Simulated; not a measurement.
# Cr: pressure against volume, part 2 of 4

Aim: scale the cell of Cr up and down at fixed shape and fractional positions, and get the equilibrium volume and bulk modulus with LAPW, PAW and all-electron datasets made for the crystal.

DFT PBE; a database cell (COD). «Crystal datasets» are all-electron PAW datasets made for this crystal. The steps go on from the part before.

## Step 9: Volume × 0.98, LAPW

Input file input.yaml:

```yaml
crystal:
  lattice:
    - [-1.4322721916, 1.4322721916, 1.4322721916]
    - [1.4322721916, -1.4322721916, 1.4322721916]
    - [1.4322721916, 1.4322721916, -1.4322721916]
  atoms:
    - { symbol: Cr, position: [0.0, 0.0, 0.0], spin: 3.0 }
magnetization:
  spin_polarized: true
kpoints:
  mp_grid: { grid: [18, 18, 18] }
  band_path:
    path:
      - [0.0, 0.0, 0.0]
      - [0.5, -0.5, 0.5]
      - [0.0, 0.0, 0.5]
      - [0.0, 0.0, 0.0]
      - [0.25, 0.25, 0.25]
      - [0.5, -0.5, 0.5]
      - [0.25, 0.25, 0.25]
      - [0.0, 0.0, 0.5]
    npoints: 5
scf:
  occupations: { method: fermi_dirac, width: 0.08 }
hamiltonian:
  xc: pbe
  pseudopotentials: { kind: all_electron, lapw: { basis_error: 0.001 } }
output:
  forces: true
  stress: true
  eigenvalues: true
```

The run is started by

```console
$ dft run input.yaml --threads 1 --pin off --max-ram 3072MiB --backend cpu --events-out ev --progress --plain --runs-dir out
```

What it wrote, shortened:

```text
LAPW: plane waves up to 8.923 Å⁻¹, error target 1.0e-3 eV per atom; small_component_spin mean_spin; Cr in spheres of 1.240 Å, 14 of its electrons in bands, Dirac shells []
[...]
Pseudopotentials: kind: all_electron
Pseudopotential: Cr, LAPW, valence charge 14, Koelling and Harmon's equation, gaussian nucleus
Functional definition: PBE
[...]
Crystal: 1 atoms, lattice volume = 11.753 Å³
Basis set: ecut = 303.3612882628028 eV, 141 PW (Γ), exchange–correlation at level 2
Bands: 13, of which v1, the nominal top of the filled ones, is band 7 counted from 1 (6 counted from 0)
[...]
WARN: the starting moments were not kept: the SCF closed with an absolute magnetisation of 1.6e-7 μB, where they sum to 3 μB in size (1 site). That is at most 0.1 of that sum. Measured as dr2_m measures the in/out step, that magnetisation stands 5.2e-15 eV from none, at or under the [...]
E sigma→0 (E₀):  -28595.787149 eV
Entropy (-TS):   -0.016777 eV (-16.777 meV/atom)
Fermi energy:    19.585592 eV
[...]
--- Forces (eV/Å), atoms counted from 1 ---
  atom   1  Cr     0.00000000    -0.00000000     0.00000000
[...]
--- Stress (GPa, compression-positive) ---
       -4.276436      -0.000000      -0.000000
       -0.000000      -4.276436      -0.000000
       -0.000000      -0.000000      -4.276436
  P = ⅓ Tr σ = -4.2764 GPa (-42.764 kbar)
--- Band table (eV; the first three rows and the last of 390) ---
  k-point 0 ↑: bands = ["-52.3306", "-23.1226", "-23.1226", "-23.1226", "11.7395", "18.6891", "18.6891", "18.6891", "20.7108", "20.7108", "41.7208", "41.7208", "41.7208"]
[...]
```

Run time: 26 s. Hardware: 1 thread of Arm Neoverse V2, shared host; peak memory 0.42 GiB.

Read from it: pressure -4.28 GPa; no gap; the start moments died away.

## Step 10: Volume × 0.98, LAPW

Changes to input.yaml since step 9:

```diff
@@ -11,13 +11,2 @@
   mp_grid: { grid: [18, 18, 18] }
-  band_path:
-    path:
-      - [0.0, 0.0, 0.0]
-      - [0.5, -0.5, 0.5]
-      - [0.0, 0.0, 0.5]
-      - [0.0, 0.0, 0.0]
-      - [0.25, 0.25, 0.25]
-      - [0.5, -0.5, 0.5]
-      - [0.25, 0.25, 0.25]
-      - [0.0, 0.0, 0.5]
-    npoints: 5
 scf:
```

The run is started by

```console
$ dft run input.yaml --threads 1 --pin off --max-ram 3072MiB --backend cpu --events-out ev --progress --plain --runs-dir out
```

What it wrote, shortened:

```text
LAPW: plane waves up to 8.923 Å⁻¹, error target 1.0e-3 eV per atom; small_component_spin mean_spin; Cr in spheres of 1.240 Å, 14 of its electrons in bands, Dirac shells []
[...]
[... 3 set-up lines as earlier in the session ...]
[...]
Crystal: 1 atoms, lattice volume = 11.753 Å³
Basis set: ecut = 303.3612882628028 eV, 141 PW (Γ), exchange–correlation at level 2
Bands: 13, of which v1, the nominal top of the filled ones, is band 7 counted from 1 (6 counted from 0)
[...]
WARN: the starting moments were not kept: the SCF closed with an absolute magnetisation of 1.6e-7 μB, where they sum to 3 μB in size (1 site). That is at most 0.1 of that sum. Measured as dr2_m measures the in/out step, that magnetisation stands 5.2e-15 eV from none, at or under the [...]
E sigma→0 (E₀):  -28595.787149 eV
Entropy (-TS):   -0.016777 eV (-16.777 meV/atom)
Fermi energy:    19.585592 eV
[...]
--- Forces (eV/Å), atoms counted from 1 ---
  atom   1  Cr     0.00000000    -0.00000000     0.00000000
[...]
--- Stress (GPa, compression-positive) ---
       -4.276436      -0.000000      -0.000000
       -0.000000      -4.276436      -0.000000
       -0.000000      -0.000000      -4.276436
  P = ⅓ Tr σ = -4.2764 GPa (-42.764 kbar)
--- Band table (eV; the first three rows and the last of 390) ---
  k-point 0 ↑: bands = ["-52.3306", "-23.1226", "-23.1226", "-23.1226", "11.7395", "18.6891", "18.6891", "18.6891", "20.7108", "20.7108", "41.7208", "41.7208", "41.7208"]
[...]
```

Run time: 26 s. Hardware: 1 thread of Arm Neoverse V2, shared host; peak memory 0.43 GiB.

This run gives: pressure -4.28 GPa; no gap; the start moments died away.

## Step 11: Volume × 0.98, PAW

Changes to input.yaml since step 10:

```diff
@@ -15,3 +15,3 @@
   xc: pbe
-  pseudopotentials: { kind: all_electron, lapw: { basis_error: 0.001 } }
+  pseudopotentials: { kind: paw }
 output:
@@ -20 +20,6 @@
   eigenvalues: true
+  efg: { contact_densities: true }
+  write_density: true
+  write_potential: true
+  elf: true
+  volumetric_format: npy
```

The run is started by

```console
$ dft run input.yaml --threads 1 --pin off --max-ram 3072MiB --backend cpu --events-out ev --progress --plain --runs-dir out
```

What it wrote, shortened:

```text
[...]
[... 3 set-up lines as earlier in the session ...]
[...]
Crystal: 1 atoms, lattice volume = 11.753 Å³
Basis set: ecut = 420 eV, 225 PW (Γ), exchange–correlation on 36×36×36 points (8 copies of the dense FFT grid, shifted against one another)
Bands: 13, of which v1, the nominal top of the filled ones, is band 7 counted from 1 (6 counted from 0)
[... 2 set-up lines as earlier in the session ...]
[...]
WARN: the starting moments were not kept: the SCF closed with an absolute magnetisation of 7.1e-7 μB, where they sum to 3 μB in size (1 site). That is at most 0.1 of that sum. Measured as dr2_m measures the in/out step, that magnetisation stands 2.7e-13 eV from none, at or under the [...]
        0.000000      -0.000000      -4.159825
  P = ⅓ Tr σ = -4.1598 GPa (-41.598 kbar)
--- PAW observables at the nuclei: V_zz in 10²¹ V/m², potentials from the cell's mean, atoms counted from 1 ---
  atom   1  Cr V_zz =    +0.000000   η = 0.0000   by run symmetry: forbidden
            electrostatic potential = -2866.856083 V   contact ρ = 76336.394297 e/Å³   contact ρ_s (e/Å³): all electrons -0.000002, valence -0.000001
--- Band table (eV; the first three rows and the last of 390) ---
  k-point 0 ↑: bands = ["-52.8352", "-23.6416", "-23.6416", "-23.6416", "11.2185", "18.1657", "18.1657", "18.1657", "20.1875", "20.1875", "41.2011", "41.2011", "41.2011"]
[...]
```

Run time: 6.4 s. Hardware: 1 thread of Arm Neoverse V2, shared host; peak memory 0.36 GiB.

Read from it: pressure -4.16 GPa; no gap; the start moments died away.

## Step 12: Volume × 0.98, crystal datasets

Changes to input.yaml since step 11:

```diff
@@ -15,3 +15,3 @@
   xc: pbe
-  pseudopotentials: { kind: paw }
+  pseudopotentials: { kind: all_electron, datasets: crystal }
 output:
@@ -21,5 +21 @@
   efg: { contact_densities: true }
-  write_density: true
-  write_potential: true
-  elf: true
-  volumetric_format: npy
```

The run is started by

```console
$ dft run input.yaml --threads 1 --pin off --max-ram 3072MiB --backend cpu --events-out ev --progress --plain --runs-dir out
```

What it wrote, shortened:

```text
[...]
[... 1 set-up line as earlier in the session ...]
Pseudopotential: Cr, paw, valence charge 14, recommended cutoff 320 eV (normal), Koelling and Harmon's equation, gaussian nucleus
[... 1 set-up line as earlier in the session ...]
[...]
a search for the magnetic state begins, with frozen cores and fixed partial waves. It gives no result and prints no iterations
the search for the magnetic state of this step took 9 SCF iterations with frozen cores. It stayed in its first state, in which the spheres begin
Crystal: 1 atoms, lattice volume = 11.753 Å³
[...]
WARN: the starting moments were not kept: the SCF closed with an absolute magnetisation of 1.0e-8 μB, where they sum to 3 μB in size (1 site). That is at most 0.1 of that sum. Measured as dr2_m measures the in/out step, that magnetisation stands 1.0e-16 eV from none, at or under the [...]
       -0.000000      -4.274731       0.000000
       -0.000000       0.000000      -4.274731
  P = ⅓ Tr σ = -4.2747 GPa (-42.747 kbar)
--- PAW observables at the nuclei: V_zz in 10²¹ V/m², potentials from the cell's mean, atoms counted from 1 ---
  atom   1  Cr V_zz =    -0.000000   η = 0.0000   by run symmetry: forbidden
            electrostatic potential = -2866.641319 V   contact ρ = 76391.621590 e/Å³   contact ρ_s (e/Å³): all electrons +0.000000, valence -0.000000
--- Band table (eV; the first three rows and the last of 390) ---
  k-point 0 ↑: bands = ["-52.3307", "-23.1226", "-23.1226", "-23.1226", "11.7394", "18.6890", "18.6890", "18.6890", "20.7108", "20.7108", "41.7208"]
[...]
```

Wall time 18 s (1 thread of Arm Neoverse V2, shared host); peak memory 0.57 GiB.

Result: pressure -4.27 GPa; no gap; the start moments died away.

## Step 13: Volume × 0.99, LAPW

Input file input.yaml:

```yaml
crystal:
  lattice:
    - [-1.4371273887, 1.4371273887, 1.4371273887]
    - [1.4371273887, -1.4371273887, 1.4371273887]
    - [1.4371273887, 1.4371273887, -1.4371273887]
  atoms:
    - { symbol: Cr, position: [0.0, 0.0, 0.0], spin: 3.0 }
magnetization:
  spin_polarized: true
kpoints:
  mp_grid: { grid: [18, 18, 18] }
  band_path:
    path:
      - [0.0, 0.0, 0.0]
      - [0.5, -0.5, 0.5]
      - [0.0, 0.0, 0.5]
      - [0.0, 0.0, 0.0]
      - [0.25, 0.25, 0.25]
      - [0.5, -0.5, 0.5]
      - [0.25, 0.25, 0.25]
      - [0.0, 0.0, 0.5]
    npoints: 5
scf:
  occupations: { method: fermi_dirac, width: 0.08 }
hamiltonian:
  xc: pbe
  pseudopotentials: { kind: all_electron, lapw: { basis_error: 0.001 } }
output:
  forces: true
  stress: true
  eigenvalues: true
```

The run is started by

```console
$ dft run input.yaml --threads 1 --pin off --max-ram 3072MiB --backend cpu --events-out ev --progress --plain --runs-dir out
```

What it wrote, shortened:

```text
LAPW: plane waves up to 8.892 Å⁻¹, error target 1.0e-3 eV per atom; small_component_spin mean_spin; Cr in spheres of 1.245 Å, 14 of its electrons in bands, Dirac shells []
[...]
[... 3 set-up lines as earlier in the session ...]
[...]
Crystal: 1 atoms, lattice volume = 11.873 Å³
Basis set: ecut = 301.21699083286813 eV, 141 PW (Γ), exchange–correlation at level 2
Bands: 13, of which v1, the nominal top of the filled ones, is band 7 counted from 1 (6 counted from 0)
[...]
WARN: the starting moments were not kept: the SCF closed with an absolute magnetisation of 7.1e-8 μB, where they sum to 3 μB in size (1 site). That is at most 0.1 of that sum. Measured as dr2_m measures the in/out step, that magnetisation stands 7.1e-16 eV from none, at or under the [...]
E sigma→0 (E₀):  -28595.782989 eV
Entropy (-TS):   -0.016897 eV (-16.897 meV/atom)
Fermi energy:    19.353335 eV
[...]
--- Forces (eV/Å), atoms counted from 1 ---
  atom   1  Cr     0.00000000     0.00000000     0.00000000
[...]
--- Stress (GPa, compression-positive) ---
       -6.654275       0.000000      -0.000000
        0.000000      -6.654275       0.000000
       -0.000000       0.000000      -6.654275
  P = ⅓ Tr σ = -6.6543 GPa (-66.543 kbar)
--- Band table (eV; the first three rows and the last of 390) ---
  k-point 0 ↑: bands = ["-52.5583", "-23.3666", "-23.3666", "-23.3666", "11.5459", "18.4706", "18.4706", "18.4706", "20.4660", "20.4660", "41.4097", "41.4097", "41.4097"]
[...]
```

Run time: 28 s. Hardware: 1 thread of Arm Neoverse V2, shared host; peak memory 0.42 GiB.

In short: pressure -6.65 GPa; no gap; the start moments died away.

## Step 14: Volume × 0.99, PAW

Input file input.yaml:

```yaml
crystal:
  lattice:
    - [-1.4371273887, 1.4371273887, 1.4371273887]
    - [1.4371273887, -1.4371273887, 1.4371273887]
    - [1.4371273887, 1.4371273887, -1.4371273887]
  atoms:
    - { symbol: Cr, position: [0.0, 0.0, 0.0], spin: 3.0 }
magnetization:
  spin_polarized: true
kpoints:
  mp_grid: { grid: [18, 18, 18] }
scf:
  occupations: { method: fermi_dirac, width: 0.08 }
hamiltonian:
  xc: pbe
  pseudopotentials: { kind: paw }
output:
  forces: true
  stress: true
  eigenvalues: true
  efg: { contact_densities: true }
```

The run is started by

```console
$ dft run input.yaml --threads 1 --pin off --max-ram 3072MiB --backend cpu --events-out ev --progress --plain --runs-dir out
```

What it wrote, shortened:

```text
[...]
[... 3 set-up lines as earlier in the session ...]
[...]
Crystal: 1 atoms, lattice volume = 11.873 Å³
Basis set: ecut = 420 eV, 225 PW (Γ), exchange–correlation on 36×36×36 points (8 copies of the dense FFT grid, shifted against one another)
Bands: 13, of which v1, the nominal top of the filled ones, is band 7 counted from 1 (6 counted from 0)
[... 2 set-up lines as earlier in the session ...]
[...]
WARN: the starting moments were not kept: the SCF closed with an absolute magnetisation of 8.1e-7 μB, where they sum to 3 μB in size (1 site). That is at most 0.1 of that sum. Measured as dr2_m measures the in/out step, that magnetisation stands 3.5e-13 eV from none, at or under the [...]
       -0.000000      -0.000000      -6.540295
  P = ⅓ Tr σ = -6.5403 GPa (-65.403 kbar)
--- PAW observables at the nuclei: V_zz in 10²¹ V/m², potentials from the cell's mean, atoms counted from 1 ---
  atom   1  Cr V_zz =    -0.000000   η = 0.0000   by run symmetry: forbidden
            electrostatic potential = -2866.603421 V   contact ρ = 76336.136484 e/Å³   contact ρ_s (e/Å³): all electrons -0.000002, valence -0.000001
--- Band table (eV; the first three rows and the last of 390) ---
  k-point 0 ↑: bands = ["-53.0573", "-23.8800", "-23.8800", "-23.8800", "11.0306", "17.9530", "17.9530", "17.9530", "19.9485", "19.9485", "40.8958", "40.8958", "40.8958"]
[...]
```

It took 5.5 s on 1 thread of Arm Neoverse V2, shared host; peak memory 0.35 GiB.

Result: pressure -6.54 GPa; no gap; the start moments died away.

## Step 15: Volume × 0.99, crystal datasets

Changes to input.yaml since step 14:

```diff
@@ -15,3 +15,3 @@
   xc: pbe
-  pseudopotentials: { kind: paw }
+  pseudopotentials: { kind: all_electron, datasets: crystal }
 output:
```

The run is started by

```console
$ dft run input.yaml --threads 1 --pin off --max-ram 3072MiB --backend cpu --events-out ev --progress --plain --runs-dir out
```

What it wrote, shortened:

```text
[...]
[... 3 set-up lines as earlier in the session ...]
[...]
a search for the magnetic state begins, with frozen cores and fixed partial waves. It gives no result and prints no iterations
the search for the magnetic state of this step took 9 SCF iterations with frozen cores. It stayed in its first state, in which the spheres begin
Crystal: 1 atoms, lattice volume = 11.873 Å³
[...]
WARN: the starting moments were not kept: the SCF closed with an absolute magnetisation of 1.1e-8 μB, where they sum to 3 μB in size (1 site). That is at most 0.1 of that sum. Measured as dr2_m measures the in/out step, that magnetisation stands 1.1e-16 eV from none, at or under the [...]
        0.000000      -6.652858      -0.000000
        0.000000      -0.000000      -6.652858
  P = ⅓ Tr σ = -6.6529 GPa (-66.529 kbar)
--- PAW observables at the nuclei: V_zz in 10²¹ V/m², potentials from the cell's mean, atoms counted from 1 ---
  atom   1  Cr V_zz =    +0.000000   η = 0.0000   by run symmetry: forbidden
            electrostatic potential = -2866.391353 V   contact ρ = 76391.362548 e/Å³   contact ρ_s (e/Å³): all electrons -0.000000, valence +0.000000
--- Band table (eV; the first three rows and the last of 390) ---
  k-point 0 ↑: bands = ["-52.5584", "-23.3667", "-23.3667", "-23.3667", "11.5459", "18.4705", "18.4705", "18.4705", "20.4660", "20.4660", "41.4097"]
[...]
```

Wall time 18 s (1 thread of Arm Neoverse V2, shared host); peak memory 0.57 GiB.

This run gives: pressure -6.65 GPa; no gap; the start moments died away.

## Step 16: Volume × 1.01, LAPW

Input file input.yaml:

```yaml
crystal:
  lattice:
    - [-1.4467405668, 1.4467405668, 1.4467405668]
    - [1.4467405668, -1.4467405668, 1.4467405668]
    - [1.4467405668, 1.4467405668, -1.4467405668]
  atoms:
    - { symbol: Cr, position: [0.0, 0.0, 0.0], spin: 3.0 }
magnetization:
  spin_polarized: true
kpoints:
  mp_grid: { grid: [18, 18, 18] }
  band_path:
    path:
      - [0.0, 0.0, 0.0]
      - [0.5, -0.5, 0.5]
      - [0.0, 0.0, 0.5]
      - [0.0, 0.0, 0.0]
      - [0.25, 0.25, 0.25]
      - [0.5, -0.5, 0.5]
      - [0.25, 0.25, 0.25]
      - [0.0, 0.0, 0.5]
    npoints: 5
scf:
  occupations: { method: fermi_dirac, width: 0.08 }
hamiltonian:
  xc: pbe
  pseudopotentials: { kind: all_electron, lapw: { basis_error: 0.001 } }
output:
  forces: true
  stress: true
  eigenvalues: true
```

The run is started by

```console
$ dft run input.yaml --threads 1 --pin off --max-ram 3072MiB --backend cpu --events-out ev --progress --plain --runs-dir out
```

What it wrote, shortened:

```text
LAPW: plane waves up to 8.830 Å⁻¹, error target 1.0e-3 eV per atom; small_component_spin mean_spin; Cr in spheres of 1.253 Å, 14 of its electrons in bands, Dirac shells []
[...]
[... 3 set-up lines as earlier in the session ...]
[...]
Crystal: 1 atoms, lattice volume = 12.112 Å³
Basis set: ecut = 297.03983128924995 eV, 141 PW (Γ), exchange–correlation at level 2
Bands: 13, of which v1, the nominal top of the filled ones, is band 7 counted from 1 (6 counted from 0)
[...]
WARN: the starting moments were not kept: the SCF closed with an absolute magnetisation of 6.4e-8 μB, where they sum to 3 μB in size (1 site). That is at most 0.1 of that sum. Measured as dr2_m measures the in/out step, that magnetisation stands 6.8e-16 eV from none, at or under the [...]
E sigma→0 (E₀):  -28595.769562 eV
Entropy (-TS):   -0.017143 eV (-17.143 meV/atom)
Fermi energy:    18.902437 eV
[...]
--- Forces (eV/Å), atoms counted from 1 ---
  atom   1  Cr     0.00000000    -0.00000000    -0.00000000
[...]
--- Stress (GPa, compression-positive) ---
      -11.039087       0.000000       0.000000
        0.000000     -11.039087       0.000000
        0.000000       0.000000     -11.039087
  P = ⅓ Tr σ = -11.0391 GPa (-110.391 kbar)
--- Band table (eV; the first three rows and the last of 390) ---
  k-point 0 ↑: bands = ["-53.0013", "-23.8402", "-23.8402", "-23.8402", "11.1719", "18.0459", "18.0459", "18.0459", "19.9905", "19.9905", "40.8032", "40.8032", "40.8032"]
[...]
```

Run time: 27 s. Hardware: 1 thread of Arm Neoverse V2, shared host; peak memory 0.42 GiB.

In short: pressure -11.04 GPa; no gap; the start moments died away.

(Part 2 of 4 ends here.)
